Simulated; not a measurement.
# CsH: varying the input

The task: vary one input for CsH at random, run each variation, and where one fails, undo its changes one group at a time.

Program: an electronic-structure code. Level of theory: DFT PBE, scalar-relativistic, plane waves, PAW for the reference; the trials change it, as their inputs show. These are calculated values, not measurements.

11 further runs of the same task are left out: 3 that didn't finish, 8 set aside as unsound or not needed.

## (1) The system as given

Symmetry: Fm-3m, No. 225, cubic system. The conventional cell has a = 6.376 Å, b = 6.376 Å, c = 6.376 Å, α = 90.00°, β = 90.00°, γ = 90.00°. Cs (site symmetry m-3m) is surrounded by 6 H at 3.19 Å. Around H (site symmetry m-3m) lie 6 Cs at 3.19 Å.

Structure file:

```cif
data_structure
_symmetry_space_group_name_H-M 'Fm-3m'
_symmetry_Int_Tables_number 225
_cell_length_a 6.3760
_cell_length_b 6.3760
_cell_length_c 6.3760
_cell_angle_alpha 90.000
_cell_angle_beta 90.000
_cell_angle_gamma 90.000
_cell_volume 259.21
loop_
_atom_site_label
_atom_site_type_symbol
_atom_site_symmetry_multiplicity
_atom_site_Wyckoff_symbol
_atom_site_fract_x
_atom_site_fract_y
_atom_site_fract_z
_atom_site_occupancy
Cs1 Cs 4 a 0.00000 0.00000 0.00000 1
H1 H 4 b 0.50000 0.00000 0.00000 1
```

Source of the structure: the Crystallography Open Database. It is taken as it stands there.

## (2) The reference input

input.yaml reads:

```yaml
crystal:
  lattice:
    - [0.0, 3.188, 3.188]
    - [3.188, 0.0, 3.188]
    - [3.188, 3.188, 0.0]
  atoms:
    - { symbol: Cs, position: [0.0, 0.0, 0.0] }
    - { symbol: H, position: [0.5, 0.5, 0.5] }
basis:
  ecutwfc: 420
kpoints:
  mp_grid: { grid: [6, 6, 6] }
hamiltonian:
  xc: pbe
scf:
  occupations: { method: gaussian, width: 0.1 }
output:
  forces: true
  stress: true
  eigenvalues: true
```

Its results, from an earlier run: -2843.4780 eV/atom at zero smearing, pressure 0.26 GPa, largest force 0.000 eV/Å, gap on the mesh 2.33 eV, in 6 SCF cycles and 1.9 s.

The inputs are trials, many of them unsound on purpose. Their numbers show the effect of the settings and aren't properties of the material. Energies are extrapolated to zero smearing. Many trials also carry a cap on SCF cycles, which stays when other changes are undone.

## (3) Trial 1

input.yaml reads:

```yaml
crystal:
  lattice:
    - [0.0, 3.188, 3.188]
    - [3.188, 0.0, 3.188]
    - [3.188, 3.188, 0.0]
  atoms:
    - { symbol: Cs, position: [0.0, 0.0, 0.0] }
    - { symbol: H, position: [0.5, 0.5, 0.5] }
basis:
  ecutwfc: 480
  ecutrho_ratio: 2
kpoints:
  mp_grid: { grid: [6, 6, 6], shift: [1.5, 0, 0] }
hamiltonian:
  xc: pbe
scf:
  occupations: { method: fermi_dirac, width: 0.0011 }
  max_iter: 80
  convergence: { dr2_threshold: "1e-4 eV" }
output:
  forces: true
  stress: true
  eigenvalues: true
spin: 2
```

Run with:

```sh
$ dft run input.yaml --threads 1 --pin off --max-ram 1331MiB --backend cpu --events-out ev --progress --plain --runs-dir out
```

The program printed:

```text
Error: YAML parse error: error: line 24 column 1: unknown field `spin`, expected one of crystal, accuracy, basis, kpoints, hamiltonian, magnetization, projection, total_charge, correlation, batch, efield, external_charges, scf, relax, neb, saddle, md, ramp, phonons, dielectric, real_time, elastic, magnetic_configurations, gw, evaluate, workflow, output, checkpoint, execution
  --> <input>:24:1
   |
22 |   stress: true
23 |   eigenvalues: true
24 | spin: 2
   | ^ unknown field `spin`, expected one of crystal, accuracy, basis, kpoints, hamiltonian, magnetization, projection, total_charge, correlation, batch, efield, external_charges, scf, relax, neb, saddle, md, ramp, phonons, dielectric, real_time, elastic, magnetic_configurations, gw, evaluate, workflow, output, checkpoint, execution
```

Wall time 0.02 s (1 thread, shared host); peak memory 0.05 GiB.

The program refuses the input.

## (4) Trial 1, without the unknown key

Edit input.yaml of step 3 so:

```diff
@@ -23,2 +23 @@
   eigenvalues: true
-spin: 2
```

Run with:

```sh
$ dft run input.yaml --threads 1 --pin off --max-ram 1331MiB --backend cpu --events-out ev --progress --plain --runs-dir out
```

The program printed:

```text
Error: invalid value for `kpoints.mp_grid.shift`: each number counts steps of the mesh from Γ, half a step is 0.5 and a whole step moves no point: type 0.5 for a flag of 1, and leave whole steps out of any other number: each must be finite and in (-1, 1); got [1.5, 0, 0]
```

Run time: 0.16 s. Hardware: 1 thread, shared host; peak memory 0.08 GiB.

The program refuses the input.

## (5) Trial 1, with the k-points set back

Edit input.yaml of step 4 so:

```diff
@@ -12,3 +12,3 @@
 kpoints:
-  mp_grid: { grid: [6, 6, 6], shift: [1.5, 0, 0] }
+  mp_grid: { grid: [6, 6, 6] }
 hamiltonian:
```

Run with:

```sh
$ dft run input.yaml --threads 1 --pin off --max-ram 1331MiB --backend cpu --events-out ev --progress --plain --runs-dir out
```

The program printed:

```text
Warning: basis.ecutrho_ratio = 2 (ecutrho = 960 eV) is below the records' recommended 1680 eV
Warning: scf.convergence.dr2_threshold = 1e-4 eV is looser than this run's default, which is 1e-7 eV or tighter. The error in the forces grows as the threshold's square root, so leave the key out unless less accurate forces are enough
Warning: output.stress: scf.convergence.dr2_threshold = 1e-4 eV is looser than the 2e-10 eV advised for a printed stress (1e-10 eV for each atom of the cell: 2). What an SCF threshold leaves in a stress goes as its square root, and in the free energy as the threshold itself, and one threshold admits the most on a small cell: of the crystals measured, under no hybrid functional and no lock of the moments, on runs that ended without the residual-converged pass, on stresses that held no estimate of that error, the worst erred by over 100 MPa in a component at 1e-7 eV an atom and by under 5 at 1e-10. Set scf.convergence.dr2_threshold to 2e-10 eV or tighter. The threshold is an SCF's pass mark: one that does not reach it within its budget of iterations ends unconverged, or closes short of it on a stop that the run arms, and scf.convergence.dr2_threshold's page says what that costs each kind of run
settings of this run that can trade accuracy for cost: basis.ecutrho_ratio < 4. Do not mix this run's numbers with those of runs without the same settings; the input reference describes each key
Warning: RAYON_NUM_THREADS=1 ignored (pool sized by the plan → 1); use --threads N
Engine: dft, x86_64-unknown-linux-gnu
Pseudopotentials: kind: paw
Pseudopotential: Cs, paw, valence charge 9, recommended cutoff 420 eV (normal), Cs.paw
Pseudopotential: H, paw, valence charge 1, recommended cutoff 420 eV (normal), H.paw
Functional definition: PBE
  parameter kappa = 0.804
  parameter beta = 0.06672455060314922
  exchange = pbe_x(kappa = kappa, mu = beta*pi^2/3)
  correlation = pbe_c(beta = beta)
Crystal: 2 atoms, lattice volume = 64.801 Å³
Basis set: ecut = 480 eV, 1471 PW (Γ), exchange–correlation on 60×60×60 points (8 copies of the dense FFT grid, shifted against one another)
Bands: 9, of which v1, the nominal top of the filled ones, is band 5 counted from 1 (4 counted from 0)
Symmetry: 48 space group operations
Space group: Fm-3m (ITA 225), of the structure as read, at distance tolerance 4.0e-5 Å
k-points: 16 of 216
Non-local potential: Cs, projectors of the file, l = 0: 3, l = 1: 2, l = 2: 2, l = 3: 2
Non-local potential: H, projectors of the file, l = 0: 2, l = 1: 1
PAW form: soft (Blöchl's): semilocal exchange-correlation on the pseudo side does not see the compensation charge
PAW one-centre angular grid: Cs, 194 points (default); XC on 64 Gauss nodes
PAW one-centre angular grid: H, 110 points (default); XC on 64 Gauss nodes
Initial density: superposition of atomic densities (neutral atoms: chi_scale 0, normalization atom), corrected by the library's trained network
Initial wavefunctions: pseudopotential atomic-orbital guess
Functional: x = pbe(κ = 0.804, μ = 0.2195149727645171), c = pbe(β = 0.06672455060314922)
SCF iter   1: F=—  HF=-5686.957062 eV  |F-HF|=—  |Δ(HF+E_count)|=         —  Δρ=4.89e-4  dr2=1.94e-4  ethr=1.77e-3  ⟨swp⟩=6.7  Hψ=1223  notcnv=0
preconditioner: auto → none  [insulator: Δε(μ)=2.335 eV  Ē_g=11.467 eV  σ=0.001 eV  W_gap=1.00  n_scr=14 (ndim 8)  ℏωp=13.0 eV  f_vac=0.019  D(μ)=0.00/eV (n_scr^D=0)  ε∞_Penn≈2.3]
SCF iter   2: F=—  HF=-5686.957351 eV  |F-HF|=—  |Δ(HF+E_count)|=   2.89e-4  Δρ=1.88e-4  dr2=1.70e-5  ethr=1.94e-6  ⟨swp⟩=2.9  Hψ=439  notcnv=0
iter 3 did not close the SCF: its close was put off for the readings that it lacked (scf_convergence_deferred on its scf_iter line)
SCF iter   3: F=-5686.957387 eV  HF=-5686.957371 eV  |F-HF|=1.63e-5  |Δ(HF+E_count)|=   1.96e-5  Δρ=9.74e-5  dr2=3.57e-6  ethr=1.70e-7  ⟨swp⟩=2.3  Hψ=246  notcnv=0
iter 4 did not close the SCF: its close was put off for the readings that it lacked (scf_convergence_deferred on its scf_iter line)
SCF iter   4: F=-5686.957389 eV  HF=-5686.957389 eV  |F-HF|=2.86e-7  |Δ(HF+E_count)|=   1.79e-5  Δρ=2.57e-5  dr2=5.33e-7  ethr=3.57e-8  ⟨swp⟩=2.6  Hψ=292  notcnv=0
iter 5 did not close the SCF: its close was put off for the readings that it lacked (scf_convergence_deferred on its scf_iter line)
SCF iter   5: F=-5686.957389 eV  HF=-5686.957389 eV  |F-HF|=1.02e-7  |Δ(HF+E_count)|=   1.19e-7  Δρ=1.60e-5  dr2=2.05e-7  ethr=5.33e-9  ⟨swp⟩=1.0  Hψ=144  notcnv=0
SCF iter   6: F=-5686.957389 eV  HF=-5686.957389 eV  |F-HF|=9.11e-9  |Δ(HF+E_count)|=   5.42e-8  Δρ=4.73e-6  dr2=1.91e-8  ethr=2.05e-9  ⟨swp⟩=1.1  Hψ=392  notcnv=0
SCF 1 converged in 6 iterations: F = -5686.957389 eV  dr2 = 1.91e-8
SCF converged after 6 iterations
Free energy (F): -5686.957389 eV
Harris-Foulkes:  -5686.957389 eV  (|F-HF|=9.11e-9)
Internal energy: -5686.957389 eV  (E = F + TS)
E sigma→0 (E₀):  -5686.957389 eV
Fermi energy:    4.447178 eV
--- Per-component energies (eV) ---
  E_band       = -60.423668
  E_kinetic    = 155.418773
  E_local      = -265.276862  (includes V_loc(G=0)·N_el)
  E_nonlocal   = 31.419525
  E_hartree    = 88.756157
  E_xc         = -183.466427
  E_vxc        = -138.254941  (∫ρ·V_xc dr)
  E_paw        = -5067.126352  (= ΣΔE_a)
  E_vpaw       = -21.243451  (= ΣTr[D̂ρ^β])
  E_aug_tail   = 0.002526  (compensation charges beyond the density's cutoff)
  E_ewald      = -446.684729
  E_smearing   = -0.000000  (= −TS)
  E_closure    = 0.000000  (closes the sum)
  Σ components = -5686.957389   (vs F -5686.957389, Δ=0.00e0)
--- Forces (eV/Å), atoms counted from 1 ---
  atom   1  Cs     0.00000000     0.00000000     0.00000000
  atom   2  H      0.00000000     0.00000000    -0.00000000
  max |Σ_I F_I| component: 1.52e-24 eV/Å
--- Stress (GPa, compression-positive) ---
        0.264843       0.000000       0.000000
        0.000000       0.264843      -0.000000
       -0.000000       0.000000       0.264843
  P = ⅓ Tr σ = 0.2648 GPa (2.648 kbar)
--- Band table (eV; the first three rows and the last of 16) ---
  k-point 0: bands = ["-18.1294", "-4.5960", "-4.5960", "-4.5960", "1.5933", "8.5222", "8.5222", "8.5222", "9.1762"]
  k-point 1: bands = ["-18.1104", "-4.8281", "-4.6194", "-4.6194", "1.9912", "7.6677", "8.6612", "8.6612", "9.0041"]
  k-point 2: bands = ["-18.0719", "-5.2383", "-4.6655", "-4.6655", "2.8040", "6.2790", "8.3191", "8.3191", "9.6069"]
  k-point 15: bands = ["-18.0276", "-5.1977", "-4.9803", "-4.8971", "2.4530", "6.9832", "8.1608", "8.9216", "11.5565"]
settings of this run that can trade accuracy for cost: basis.ecutrho_ratio < 4. Do not mix this run's numbers with those of runs without the same settings; the input reference describes each key
```

Run time: 2.4 s. Hardware: 1 thread of an x86-64 CPU, shared host; peak memory 0.31 GiB.

The run converges in 6 SCF iterations on 16 irreducible k-points: energy 0.71 meV per atom below the reference, pressure 0.26 GPa, gap between the k-points 2.33 eV. It warns that the density cutoff lies under the recommended one; that the SCF threshold is loose for the forces; that the typed SCF threshold is loose for the stress.

## (6) Trial 2

Edit input.yaml of step 2 so:

```diff
@@ -11,3 +11,3 @@
 kpoints:
-  mp_grid: { grid: [6, 6, 6] }
+  mp_grid: { grid: [6, 1, 5] }
 hamiltonian:
```

Run with:

```sh
$ dft run input.yaml --threads 1 --pin off --max-ram 1331MiB --backend cpu --events-out ev --progress --plain --runs-dir out
```

The program printed, cut to the lines that bear on the results:

```text
Warning: crystal.symmetry: narrowed to the stabiliser of the k-point mesh — unitary ops 48 → 4; excluded 44 operations that carry a point of the 6×1×5 mesh (shift [0, 0, 0]) off the mesh (the run samples exactly the mesh kpoints.mp_grid names, as under crystal.symmetry.detect: false, and [...]
Warning: RAYON_NUM_THREADS=1 ignored (pool sized by the plan → 1); use --threads N
[...]
Pseudopotentials: kind: paw
Pseudopotential: Cs, paw, valence charge 9, recommended cutoff 420 eV (normal), Cs.paw
Pseudopotential: H, paw, valence charge 1, recommended cutoff 420 eV (normal), H.paw
Functional definition: PBE
[...]
Crystal: 2 atoms, lattice volume = 64.801 Å³
Basis set: ecut = 420 eV, 1243 PW (Γ), exchange–correlation on 64×64×64 points (8 copies of the dense FFT grid, shifted against one another)
Bands: 9, of which v1, the nominal top of the filled ones, is band 5 counted from 1 (4 counted from 0)
Symmetry: 4 space group operations
k-points: 16 of 30
[...]
SCF iter   1: F=—  HF=-5686.805616 eV  |F-HF|=—  |Δ(HF+E_count)|=         —  Δρ=3.38e-3  dr2=1.39e-2  ethr=1.77e-3  ⟨swp⟩=6.4  Hψ=1181  notcnv=0
[...]
SCF iter   6: F=-5686.802551 eV  HF=-5686.802551 eV  |F-HF|=8.46e-11  |Δ(HF+E_count)|=   2.61e-8  Δρ=4.13e-7  dr2=1.10e-10  ethr=9.60e-11  ⟨swp⟩=3.2  Hψ=715  notcnv=0
[...]
SCF converged after 6 iterations
Free energy (F): -5686.802551 eV
[...]
E sigma→0 (E₀):  -5686.802551 eV
Fermi energy:    4.385768 eV
[...]
--- Forces (eV/Å), atoms counted from 1 ---
  atom   1  Cs    -0.00000000     0.00000000    -0.00000000
  atom   2  H      0.00000000     0.00000000     0.00000000
[...]
--- Stress (GPa, compression-positive) ---
        3.688934      -0.000612       1.806580
       -0.000612       0.976113       0.000612
        1.806580       0.000612       3.688934
  P = ⅓ Tr σ = 2.7847 GPa (27.847 kbar)
--- Band table (eV; the first three rows and the last of 16) ---
  k-point 0: bands = ["-17.9949", "-4.4932", "-4.4874", "-4.4731", "1.5040", "8.5465", "8.5487", "8.5607", "9.0657"]
[...]
```

Run time: 1.9 s. Hardware: 1 thread of an x86-64 CPU, shared host; peak memory 0.31 GiB.

The run converges in 6 SCF iterations on 16 irreducible k-points: energy 76.7 meV per atom above the reference, pressure 2.78 GPa, gap between the k-points 2.44 eV. It warns that the mesh lowers the symmetry.

[end of part 1 of 2]
